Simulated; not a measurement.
# Y3PbC (P1): convergence with k mesh

Aim: find how far k mesh must go before the results for Y3PbC settle, at r2SCAN. This setting moves, with any that are tied to it; all else stays.

Program: an electronic-structure code. These are calculated values, not measurements. Logs are shortened: lines on timing, memory, paths and dates and some standing lists are left out, and cuts for length are marked.

## 1. The cell of the first run

The typed cell holds 5 atoms: a = 4.910 Å, b = 4.910 Å, c = 4.910 Å, α = 90.00°, β = 90.00°, γ = 90.00°.

The cell comes from a database or a generator and needn't be the stable form of this composition.

The cell isn't the ideal one: atoms moved at random, drawn with an rms of 0.05 Å.

## 2. With k mesh 2 × 2 × 2

input.yaml

```yaml
crystal:
  lattice:
    - [4.9095349, 0.0, 0.0]
    - [0.0, 4.9095349, 0.0]
    - [0.0, 0.0, 4.9095349]
  atoms:
    - { symbol: Pb, position: [0.00137, -0.001903, 0.009239] }
    - { symbol: "Y", position: [0.503684, 0.502233, 0.001845] }
    - { symbol: "Y", position: [0.010394, 0.500067, 0.512441] }
    - { symbol: "Y", position: [0.505624, 0.017311, 0.49442] }
    - { symbol: C, position: [0.494103, 0.490084, 0.500736] }
hamiltonian:
  xc: r2scan
  pseudopotentials: { kind: paw }
kpoints:
  mp_grid: { grid: [2, 2, 2] }
scf:
  occupations: { method: fermi_dirac, width: 0.05 }
output:
  forces: true
  stress: true
  eigenvalues: true
```

Potentials or basis: built-in PAW.

Run with:

```
$ dft run input.yaml --threads 2 --pin off --max-ram 5632MiB --backend cpu --events-out ev --progress --plain --runs-dir out
```

Log:

```text
Warning: RAYON_NUM_THREADS=2 ignored (pool sized by the plan → 2); use --threads N
Engine: dft, aarch64-unknown-linux-gnu
Pseudopotentials: kind: paw
Pseudopotential: Pb, paw, valence charge 14, recommended cutoff 500 eV (meta_gga), Pb.paw
Pseudopotential: Y, paw, valence charge 11, recommended cutoff 500 eV (meta_gga), Y.paw
Pseudopotential: C, paw, valence charge 4, recommended cutoff 500 eV (meta_gga), C.paw
Functional definition: r2SCAN
  parameter k0 = 0.174
  parameter k1 = 0.065
  parameter a1 = 4.9479
  exchange = r2scan_x(k0 = k0, k1 = k1, a1 = a1)
  correlation = r2scan_c
Crystal: 5 atoms, lattice volume = 118.337 Å³
Basis set: ecut = 500 eV, 2969 PW (Γ), exchange–correlation on 144×144×144 points (64 copies of the dense FFT grid, shifted against one another)
Bands: 31, of which v1, the nominal top of the filled ones, is band 26 counted from 1 (25 counted from 0)
Symmetry: 1 space group operations
Space group: P1 (ITA 1), of the structure as read, at distance tolerance 4.9e-5 Å
k-points: 8
Non-local potential: Pb, projectors of the file, l = 0: 2, l = 1: 2, l = 2: 2, l = 3: 2
Non-local potential: Y, projectors of the file, l = 0: 3, l = 1: 2, l = 2: 2, l = 3: 1
Non-local potential: C, projectors of the file, l = 0: 2, l = 1: 2, l = 2: 1
PAW form: soft (Blöchl's): semilocal exchange-correlation on the pseudo side does not see the compensation charge
PAW frozen core: Pb, regenerated for the run's functional (the file was generated under x = pbe(κ = 0.804, μ = 0.2195149727645171), c = pbe(β = 0.06672455060314922))
PAW frozen core: Y, regenerated for the run's functional (the file was generated under x = pbe(κ = 0.804, μ = 0.2195149727645171), c = pbe(β = 0.06672455060314922))
PAW frozen core: C, regenerated for the run's functional (the file was generated under x = pbe(κ = 0.804, μ = 0.2195149727645171), c = pbe(β = 0.06672455060314922))
PAW one-centre angular grid: Pb, 590 points (default); XC on 160 Gauss nodes
PAW one-centre angular grid: Y, 590 points (default); XC on 160 Gauss nodes
PAW one-centre angular grid: C, 302 points (default); XC on 239 of its mesh's 2573 points in the sphere
Initial density: superposition of atomic densities (neutral atoms: chi_scale 0, normalization atom), corrected by the library's trained network
Initial wavefunctions: pseudopotential atomic-orbital guess
Functional: x = r2scan, c = r2scan; τ floored in thin density (d = 2e-4 eV/Å³)
SCF iter   1: F=—  HF=-23754.549282 eV  |F-HF|=—  |Δ(HF+E_count)|=         —  Δρ=8.86e-3  dr2=7.26e-2  dr2_τ=9.30e-2  ethr=1.77e-3  ⟨swp⟩=6.5  Hψ=1032  notcnv=0
preconditioner: auto → Resta (q_TF=auto, 2.371 Å⁻¹)  ε∞=3.9  [insulator: Δε(μ)=0.267 eV  Ē_g=10.468 eV  σ=0.050 eV  W_gap=0.56  n_scr=26 (ndim 8)  ℏωp=17.7 eV  f_vac=0.000  D(μ)=3.30/eV (n_scr^D=26)  ε∞_Penn≈3.9]
SCF iter   2: F=—  HF=-23754.680854 eV  |F-HF|=—  |Δ(HF+E_count)|=   1.32e-1  Δρ=4.79e-3  dr2=3.09e-2  dr2_τ=1.59e-3  ethr=1.42e-4  ⟨swp⟩=2.1  Hψ=518  notcnv=0
SCF iter   3: F=—  HF=-23754.682878 eV  |F-HF|=—  |Δ(HF+E_count)|=   2.02e-3  Δρ=2.70e-3  dr2=8.67e-3  dr2_τ=5.76e-4  ethr=6.06e-5  ⟨swp⟩=2.0  Hψ=330  notcnv=0
SCF iter   4: F=—  HF=-23754.685811 eV  |F-HF|=—  |Δ(HF+E_count)|=   2.93e-3  Δρ=6.73e-4  dr2=7.77e-4  dr2_τ=2.82e-5  ethr=1.70e-5  ⟨swp⟩=2.0  Hψ=354  notcnv=0
SCF iter   5: F=—  HF=-23754.686209 eV  |F-HF|=—  |Δ(HF+E_count)|=   3.98e-4  Δρ=1.50e-4  dr2=3.05e-5  dr2_τ=2.08e-6  ethr=1.52e-6  ⟨swp⟩=2.0  Hψ=317  notcnv=0
SCF iter   6: F=—  HF=-23754.686249 eV  |F-HF|=—  |Δ(HF+E_count)|=   4.01e-5  Δρ=4.04e-5  dr2=3.35e-6  dr2_τ=3.90e-7  ethr=5.99e-8  ⟨swp⟩=2.9  Hψ=449  notcnv=0
SCF iter   7: F=—  HF=-23754.686250 eV  |F-HF|=—  |Δ(HF+E_count)|=   1.43e-6  Δρ=1.55e-5  dr2=4.47e-7  dr2_τ=4.65e-8  ethr=6.56e-9  ⟨swp⟩=2.0  Hψ=318  notcnv=0
SCF iter   8: F=-23754.686250 eV  HF=-23754.686250 eV  |F-HF|=6.64e-9  |Δ(HF+E_count)|=   2.63e-7  Δρ=4.35e-6  dr2=3.05e-8  dr2_τ=1.97e-9  ethr=1.96e-10  ⟨swp⟩=7.4  Hψ=1103  notcnv=0
SCF 1 converged in 8 iterations: F = -23754.686250 eV  dr2 = 3.05e-8
SCF converged after 8 iterations
Free energy (F): -23754.686250 eV
Harris-Foulkes:  -23754.686250 eV  (|F-HF|=6.64e-9)
Internal energy: -23754.661848 eV  (E = F + TS)
E sigma→0 (E₀):  -23754.674049 eV
Entropy (-TS):   -0.024402 eV (-4.880 meV/atom)
Fermi energy:    11.724019 eV
--- Per-component energies (eV) ---
  E_band       = -333.321483
  E_kinetic    = 1298.869901
  E_local      = -2749.754483  (includes V_loc(G=0)·N_el)
  E_nonlocal   = 525.223283
  E_hartree    = 964.507487
  E_xc         = -760.439359
  E_vxc        = -878.215091  (∫ρ·V_xc dr)
  E_paw        = -19065.379362  (= ΣΔE_a)
  E_vpaw       = -508.977105  (= ΣTr[D̂ρ^β])
  E_aug_tail   = 0.000033  (compensation charges beyond the density's cutoff)
  E_vtau       = 50.515464  (kinetic-family band-sum trace: ∫τ·v_τ [+ j·A + Jᵃ·Aᵃ] dr)
  E_ewald      = -3968.168217
  E_core_change = 0.478868  (= ΣΔE_core)
  E_smearing   = -0.024402  (= −TS)
  E_closure    = 0.000000  (closes the sum)
  Σ components = -23754.686250   (vs F -23754.686250, Δ=0.00e0)
--- Forces (eV/Å), atoms counted from 1 ---
  atom   1  Pb    -0.16428734    -0.21890394    -0.09681317
  atom   2  Y      0.24031717     0.42824443     0.01943683
  atom   3  Y     -0.40562759     0.50379385    -0.28365475
  atom   4  Y      0.22689575    -0.95712626     0.23756201
  atom   5  C      0.10261069     0.24386322     0.12343127
  max |Σ_I F_I| component: 1.29e-4 eV/Å
--- Stress (GPa, compression-positive) ---
       -0.067942      -0.098062       0.018519
       -0.098062       0.431603      -0.023556
        0.018519      -0.023556      -0.375301
  P = ⅓ Tr σ = -0.0039 GPa (-0.039 kbar)
--- Band table (eV; the first three rows and the last of 8) ---
  k-point 0: bands = ["-32.4810", "-32.3743", "-32.3671", "-12.1380", "-12.1256", "-12.1183", "-11.8629", "-11.8498", "-11.8456", "-11.5159", "-11.5017", "-11.4941", "-5.6470", "-5.6442", "-5.6428", "-5.6378", "-5.6365", "0.5799", "2.0730", "10.1957", "10.2268", "10.2840", "10.6888", "10.7036", "11.1208", "11.1447", "11.2072", "12.0136", "12.1689", "12.1822", "13.1303"]
  k-point 1: bands = ["-32.4429", "-32.4113", "-32.3677", "-12.0373", "-12.0189", "-11.9834", "-11.9178", "-11.9044", "-11.8524", "-11.7311", "-11.5625", "-11.5527", "-5.6447", "-5.6313", "-5.6304", "-5.6239", "-5.6214", "1.3395", "2.4726", "7.7302", "8.6869", "9.8756", "9.9048", "10.0823", "10.1499", "11.7110", "12.0014", "13.2379", "13.5569", "13.6457", "14.3582"]
  k-point 2: bands = ["-32.4495", "-32.3985", "-32.3740", "-12.0288", "-12.0225", "-11.9937", "-11.9072", "-11.8967", "-11.8664", "-11.7325", "-11.5601", "-11.5530", "-5.6410", "-5.6326", "-5.6287", "-5.6260", "-5.6231", "1.3412", "2.4726", "7.7274", "8.7281", "9.8621", "9.8743", "10.0855", "10.1200", "11.6582", "12.0114", "13.1979", "13.5706", "13.6226", "14.4110"]
  k-point 7: bands = ["-32.4104", "-32.4096", "-32.4001", "-12.3336", "-12.1477", "-12.1453", "-12.1404", "-11.6850", "-11.6818", "-11.6784", "-11.3903", "-11.3829", "-5.6499", "-5.6466", "-5.6418", "-5.6192", "-5.6150", "2.5848", "2.7316", "7.6473", "7.6556", "7.6810", "9.6059", "9.6074", "9.6111", "12.7391", "12.7837", "12.8006", "13.4454", "13.4704", "13.4733"]
```

It took 5.6 s on 2 threads of Arm Neoverse V1, shared host; peak memory 0.56 GiB.

Results:

```
Free energy            : -23754.6863 eV
Pressure               : 0.0 GPa
Largest force          : 1.012 eV/Å
Band gap on the k mesh : none (metal or under the smearing width)
```

## 3. With k mesh 3 × 3 × 3

input.yaml: that of step 2 with these lines changed.

```diff
@@ -15,3 +15,3 @@
 kpoints:
-  mp_grid: { grid: [2, 2, 2] }
+  mp_grid: { grid: [3, 3, 3] }
 scf:
```

Potentials or basis: built-in PAW.

Run with:

```
$ dft run input.yaml --threads 2 --pin off --max-ram 5632MiB --backend cpu --events-out ev --progress --plain --runs-dir out
```

Wall time 8.9 s (2 threads of Arm Neoverse V1, shared host); peak memory 0.51 GiB.

Results:

| Property | Result |
| --- | --- |
| Free energy | -23755.3029 eV |
| Pressure | 0.1 GPa |
| Largest force | 1.111 eV/Å |
| Band gap on the k mesh | none (metal or under the smearing width) |

## 4. With k mesh 4 × 4 × 4

input.yaml: that of step 3 with these lines changed.

```diff
@@ -15,3 +15,3 @@
 kpoints:
-  mp_grid: { grid: [3, 3, 3] }
+  mp_grid: { grid: [4, 4, 4] }
 scf:
```

Run with:

```
$ dft run input.yaml --threads 2 --pin off --max-ram 5632MiB --backend cpu --events-out ev --progress --plain --runs-dir out
```

It took 19 s on 2 threads of Arm Neoverse V1, shared host; peak memory 0.55 GiB.

Results:

| Quantity | Value |
| --- | --- |
| Free energy | -23755.2735 eV |
| Pressure | 0.3 GPa |
| Largest force | 1.088 eV/Å |
| Band gap on the k mesh | none (metal or under the smearing width) |

## 5. With k mesh 5 × 5 × 5

input.yaml: that of step 4 with these lines changed.

```diff
@@ -15,3 +15,3 @@
 kpoints:
-  mp_grid: { grid: [4, 4, 4] }
+  mp_grid: { grid: [5, 5, 5] }
 scf:
```

Run with:

```
$ dft run input.yaml --threads 2 --pin off --max-ram 5632MiB --backend cpu --events-out ev --progress --plain --runs-dir out
```

Wall time 30 s (2 threads of Arm Neoverse V1, shared host); peak memory 0.61 GiB.

The run converged. Its results:

* Free energy: -23755.2668 eV
* Pressure: 0.5 GPa
* Largest force: 1.122 eV/Å
* Band gap on the k mesh: none (metal or under the smearing width)

## 6. With k mesh 6 × 6 × 6

input.yaml: that of step 5 with these lines changed.

```diff
@@ -15,3 +15,3 @@
 kpoints:
-  mp_grid: { grid: [5, 5, 5] }
+  mp_grid: { grid: [6, 6, 6] }
 scf:
```

Potentials or basis: built-in PAW.

Run with:

```
$ dft run input.yaml --threads 2 --pin off --max-ram 5632MiB --backend cpu --events-out ev --progress --plain --runs-dir out
```

It took 50 s on 2 threads of Arm Neoverse V1, shared host; peak memory 0.74 GiB.

Results (log left out):

```yaml
Free_energy: -23755.2643 eV
Pressure: 0.5 GPa
Largest_force: 1.107 eV/Å
Band_gap_on_the_k_mesh: none (metal or under the smearing width)
```

## 7. With k mesh 8 × 8 × 8

input.yaml: that of step 6 with these lines changed.

```diff
@@ -15,3 +15,3 @@
 kpoints:
-  mp_grid: { grid: [6, 6, 6] }
+  mp_grid: { grid: [8, 8, 8] }
 scf:
```

Run with:

```
$ dft run input.yaml --threads 2 --pin off --max-ram 5632MiB --backend cpu --events-out ev --progress --plain --runs-dir out
```

Wall time 1.9 min (2 threads of Arm Neoverse V1, shared host); peak memory 1.1 GiB.

The run converged. Its results:

* Free energy: -23755.2630 eV
* Pressure: 0.4 GPa
* Largest force: 1.115 eV/Å
* Band gap on the k mesh: none (metal or under the smearing width)

## 8. With k mesh 9 × 9 × 9

input.yaml: that of step 7 with these lines changed.

```diff
@@ -15,3 +15,3 @@
 kpoints:
-  mp_grid: { grid: [8, 8, 8] }
+  mp_grid: { grid: [9, 9, 9] }
 scf:
```

Run with:

```
$ dft run input.yaml --threads 2 --pin off --max-ram 5632MiB --backend cpu --events-out ev --progress --plain --runs-dir out
```

Run time: 2.7 min. Hardware: 2 threads of Arm Neoverse V1, shared host; peak memory 1.4 GiB.

The run converged. Its results:

```
Free energy            : -23755.2633 eV
Pressure               : 0.4 GPa
Largest force          : 1.121 eV/Å
Band gap on the k mesh : none (metal or under the smearing width)
```

## 9. Result

| k mesh | energy less the tightest run, at zero smearing (meV/atom) | pressure (GPa) | largest force (eV/Å) | SCF cycles | CPU time (s) | peak memory (GiB) |
| --- | --- | --- | --- | --- | --- | --- |
| 2 × 2 × 2 | 115.98 | 0.00 | 1.012 | 8 | 11 | 0.56 |
| 3 × 3 × 3 | -9.06 | 0.10 | 1.111 | 7 | 17 | 0.51 |
| 4 × 4 × 4 | -2.06 | 0.33 | 1.088 | 8 | 37 | 0.55 |
| 5 × 5 × 5 | -0.69 | 0.46 | 1.122 | 8 | 59 | 0.61 |
| 6 × 6 × 6 | -0.21 | 0.45 | 1.107 | 8 | 99 | 0.74 |
| 8 × 8 × 8 | 0.15 | 0.38 | 1.115 | 8 | 220 | 1.1 |
| 9 × 9 × 9 | 0.00 | 0.37 | 1.121 | 8 | 320 | 1.4 |

Against the tightest run, the energy stays within 1 meV/atom from 5 × 5 × 5 on; the pressure stays within 0.1 GPa from 4 × 4 × 4 on. Not settled before the last step: the largest force (to 0.005 eV/Å). Meshes of other sizes hit other points, so gaps and Fermi surfaces needn't settle smoothly. The tightest run that finished is the yardstick and may itself not be fully converged.

Caveats: the PAW data sets come from PBE, with cores solved anew for the run's functional, which leaves a small shift of forces and pressure.
